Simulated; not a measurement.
# SrTl: stress in a strained cell

Aim: deform SrTl (equal xy, yz and zx engineering shear strains of +2 %) and compute stress, forces and field gradients with LAPW, PAW and all-electron datasets made for the crystal.

Method: DFT LDA, scalar-relativistic.

### Step 1. The structure to begin with

Symmetry: Pm-3m, No. 221, cubic system. Conventional cell: a = 4.032 Å, b = 4.032 Å, c = 4.032 Å, α = 90.00°, β = 90.00°, γ = 90.00°. Around Sr (site symmetry m-3m) lie 8 Tl at 3.49 Å. Tl (site symmetry m-3m) has 8 Sr at 3.49 Å as nearest neighbours.

As a file:

```
Sr Tl
1.0
     4.03200    0.00000    0.00000
     0.00000    4.03200    0.00000
     0.00000    0.00000    4.03200
Sr Tl
1 1
Direct
  0.00000 0.00000 0.00000
  0.50000 0.50000 0.50000
```

Atoms are numbered in the order of the input: Sr1, Tl2.

### Step 2. The deformed structure

Space group Pm-3m before, R-3m after.

### Step 3. All-electron LAPW

Input file input.yaml:

```yaml
crystal:
  lattice:
    - [4.032, 0.04032, 0.04032]
    - [0.04032, 4.032, 0.04032]
    - [0.04032, 0.04032, 4.032]
  atoms:
    - { symbol: Sr, position: [0.0, 0.0, 0.0] }
    - { symbol: Tl, position: [0.5, 0.5, 0.5] }
kpoints:
  mp_grid: { grid: [8, 8, 8] }
  band_path:
    path:
      - [0.0, 0.0, 0.0]
      - [0.5, 0.5, 0.5]
      - [0.5193194925, 0.4806805075, 0.5]
      - [0.5, -0.4806805075, 0.4806805075]
      - [0.5, 0.0, 0.0]
      - [0.0, 0.0, 0.0]
      - [0.4903402537, -0.4903402537, 0.0]
      - [0.5096597463, 0.0, 0.4903402537]
      - [0.5, 0.0, 0.5]
    npoints: 5
scf:
  occupations: { method: fermi_dirac, width: 0.05 }
hamiltonian:
  xc: lda
  pseudopotentials: { kind: all_electron, lapw: { basis_error: 0.0005 } }
output:
  forces: true
  stress: true
  eigenvalues: true
```

Launch:

```
$ dft run input.yaml --threads 1 --pin off --max-ram 3072MiB --backend cpu --events-out ev --progress --plain --runs-dir out
```

Standard output:

```text
LAPW: plane waves up to 6.273 Å⁻¹, error target 5.0e-4 eV per atom; small_component_spin mean_spin; Sr in spheres of 1.633 Å, 26 of its electrons in bands, Dirac shells []; Tl in spheres of 1.836 Å, 35 of its electrons in bands, Dirac shells []
Engine: dft
Pseudopotentials: kind: all_electron
Pseudopotential: Sr, LAPW, valence charge 26, Koelling and Harmon's equation, gaussian nucleus
Pseudopotential: Tl, LAPW, valence charge 35, Koelling and Harmon's equation, gaussian nucleus
Functional definition: SPW92
  exchange = slater_x
  correlation = pw_c
Crystal: 2 atoms, lattice volume = 65.529 Å³
Basis set: ecut = 149.93320384800933 eV, 257 PW (Γ), exchange–correlation at level 2
Bands: 37, of which v1, the nominal top of the filled ones, is band 31 counted from 1 (30 counted from 0)
Symmetry: 12 space group operations
Space group: R-3m (ITA 166), of the structure as read, at distance tolerance 4.0e-5 Å
k-points: 65 of 512
Non-local potential: Sr, projectors of the file, none
Non-local potential: Tl, projectors of the file, none
Initial density: superposition of atomic densities (chi_scale 0.1, normalization cell, long waves kept (reshape's long-wave potential 0.00 eV rms))
Initial wavefunctions: plane waves of lowest kinetic energy (no species holds an atomic orbital)
Functional: x = slater, c = lda
iter 1 solved again at ethr=7.08e-5 eV; its pass at ethr=1.00e-1 eV (dr2=4.32e-2 eV) is discarded
SCF iter   1: F=—  HF=-636899.317181 eV  |F-HF|=—  |Δ(HF+E_count)|=         —  Δρ=5.83e-3  dr2=4.31e-2  ethr=7.08e-5  ⟨swp⟩=3.0  Hψ=14862  notcnv=0
preconditioner: auto → Kerker (q_TF=auto, 2.696 Å⁻¹)  [metal: Δε(μ)=0.027 eV  Ē_g=14.780 eV  σ=0.050 eV  W_gap=0.13  n_scr=20 (ndim 8)  ℏωp=21.0 eV  f_vac=0.000  D(μ)=1.67/eV (n_scr^D=6)]
SCF iter   2: F=—  HF=-636899.263339 eV  |F-HF|=—  |Δ(HF+E_count)|=   5.38e-2  Δρ=5.62e-3  dr2=5.73e-2  ethr=7.07e-5  ⟨swp⟩=2.0  Hψ=7624  notcnv=0
SCF iter   3: F=—  HF=-636899.253969 eV  |F-HF|=—  |Δ(HF+E_count)|=   9.37e-3  Δρ=4.62e-3  dr2=3.99e-2  ethr=7.07e-5  ⟨swp⟩=2.0  Hψ=7310  notcnv=0
SCF iter   4: F=—  HF=-636899.249628 eV  |F-HF|=—  |Δ(HF+E_count)|=   4.34e-3  Δρ=2.23e-3  dr2=1.11e-2  ethr=6.54e-5  ⟨swp⟩=2.0  Hψ=6654  notcnv=0
SCF iter   5: F=—  HF=-636899.246730 eV  |F-HF|=—  |Δ(HF+E_count)|=   2.90e-3  Δρ=8.43e-4  dr2=1.58e-3  ethr=1.82e-5  ⟨swp⟩=2.0  Hψ=7308  notcnv=0
SCF iter   6: F=—  HF=-636899.246176 eV  |F-HF|=—  |Δ(HF+E_count)|=   5.54e-4  Δρ=3.54e-4  dr2=1.58e-4  ethr=2.59e-6  ⟨swp⟩=2.0  Hψ=7325  notcnv=0
SCF iter   7: F=—  HF=-636899.246186 eV  |F-HF|=—  |Δ(HF+E_count)|=   1.02e-5  Δρ=1.98e-4  dr2=4.51e-5  ethr=2.60e-7  ⟨swp⟩=2.0  Hψ=7325  notcnv=0
iter 8 solved again at ethr=1.61e-10 eV; its pass at ethr=7.40e-8 eV (dr2=9.80e-8 eV) is discarded
SCF iter   8: F=—  HF=-636899.246188 eV  |F-HF|=—  |Δ(HF+E_count)|=   1.66e-6  Δρ=1.32e-5  dr2=9.87e-8  ethr=1.61e-10  ⟨swp⟩=2.9  Hψ=12355  notcnv=0
SCF iter   9: F=-636899.246188 eV  HF=-636899.246188 eV  |F-HF|=7.39e-8  |Δ(HF+E_count)|=   4.98e-8  Δρ=5.90e-6  dr2=1.54e-8  ethr=1.61e-10  ⟨swp⟩=2.8  Hψ=7389  notcnv=0
SCF 1 converged in 9 iterations: F = -636899.246188 eV  dr2 = 1.54e-8
NSCF: frozen V_eff on 41 k-points
SCF converged after 9 iterations
Free energy (F): -636899.246188 eV
Harris-Foulkes:  -636899.246188 eV  (|F-HF|=7.39e-8)
Internal energy: -636899.232742 eV  (E = F + TS)
E sigma→0 (E₀):  -636899.239465 eV
Entropy (-TS):   -0.013446 eV (-6.723 meV/atom)
Fermi energy:    11.754969 eV
--- Per-component energies (eV) ---
  E_band       = -4545.536195
  E_kinetic    = 720976.921684
  E_xc         = -12819.601566
  E_electrostatic = -1345056.552860  (all electrons and nuclei)
  E_smearing   = -0.013446  (= −TS)
  E_closure    = 0.000000  (closes the sum)
  E_atoms      = -636893.393022  (free atoms, spherical and without spin; not in F)
  Σ components = -636899.246188   (vs F -636899.246188, Δ=0.00e0)
  Basis errors (estimates in eV, not in F): energy 1.4e-4 per atom: plane waves 1.3e-4 (6.5e-5 summed), levels above the bands 1.7e-47, relativity 3.7e-9, radial functions 1.1e-5, core shells 8.7e-8; eigenvalues (radial functions only) 3.9e-6; not estimated: angular momenta, meshes, grids; target (lapw.basis_error) 5.0e-4; muffin-tin radii Sr 1.633 Å, Tl 1.836 Å
--- Forces (eV/Å), atoms counted from 1 ---
  atom   1  Sr    -0.00000000     0.00000000     0.00000000
  atom   2  Tl     0.00000000     0.00000000     0.00000000
  max |Σ_I F_I| component: 3.94e-31 eV/Å
--- Stress (GPa, compression-positive) ---
       -1.811298      -0.374826      -0.374826
       -0.374826      -1.811298      -0.374826
       -0.374826      -0.374826      -1.811298
  P = ⅓ Tr σ = -1.8113 GPa (-18.113 kbar)
--- Band table (eV; the first three rows and the last of 65) ---
  k-point 0: bands = ["-238.4910", "-238.4906", "-238.4906", "-114.9755", "-111.0581", "-111.0581", "-111.0564", "-111.0558", "-111.0558", "-98.3888", "-98.3865", "-98.3854", "-98.3854", "-98.3833", "-98.3833", "-98.3833", "-60.0567", "-60.0567", "-60.0484", "-23.9064", "-5.8861", "-5.8861", "-5.8774", "0.3569", "0.3569", "0.4694", "0.4694", "0.4935", "3.8322", "13.0026", "13.0026", "14.5991", "14.5991", "14.6494", "16.0300", "16.7941", "16.7941"]
  k-point 1: bands = ["-238.4910", "-238.4906", "-238.4906", "-114.9755", "-111.0581", "-111.0581", "-111.0564", "-111.0558", "-111.0558", "-98.3888", "-98.3865", "-98.3854", "-98.3854", "-98.3833", "-98.3833", "-98.3833", "-60.0567", "-60.0566", "-60.0484", "-23.9047", "-5.9193", "-5.8843", "-5.8779", "0.3595", "0.3803", "0.4669", "0.4694", "0.4911", "3.9891", "12.3269", "13.0461", "14.3082", "14.3191", "14.3872", "16.7732", "17.0872", "17.1942"]
  k-point 2: bands = ["-238.4910", "-238.4906", "-238.4906", "-114.9755", "-111.0581", "-111.0581", "-111.0564", "-111.0558", "-111.0558", "-98.3888", "-98.3865", "-98.3854", "-98.3854", "-98.3833", "-98.3833", "-98.3833", "-60.0567", "-60.0566", "-60.0484", "-23.9006", "-6.0036", "-5.8798", "-5.8732", "0.3656", "0.4359", "0.4608", "0.4676", "0.4878", "4.4270", "10.7732", "13.1544", "13.8055", "13.9256", "14.9799", "16.7926", "17.9172", "18.0811"]
  k-point 64: bands = ["-238.4910", "-238.4906", "-238.4906", "-114.9755", "-111.0581", "-111.0581", "-111.0564", "-111.0558", "-111.0558", "-98.3888", "-98.3865", "-98.3854", "-98.3854", "-98.3833", "-98.3833", "-98.3833", "-60.0569", "-60.0569", "-60.0486", "-23.8733", "-6.0540", "-6.0515", "-6.0515", "0.4203", "0.4203", "0.4282", "0.6106", "0.6106", "6.9853", "10.2623", "10.3469", "10.3469", "15.9610", "16.2589", "16.2589", "18.1464", "18.1464"]
```

Run time: 19 s. Hardware: 1 thread of Intel Xeon 6975P-C (Granite Rapids), shared host; peak memory 0.41 GiB.

In short: pressure -1.81 GPa; no gap.

(Part 1 of 2 ends here.)
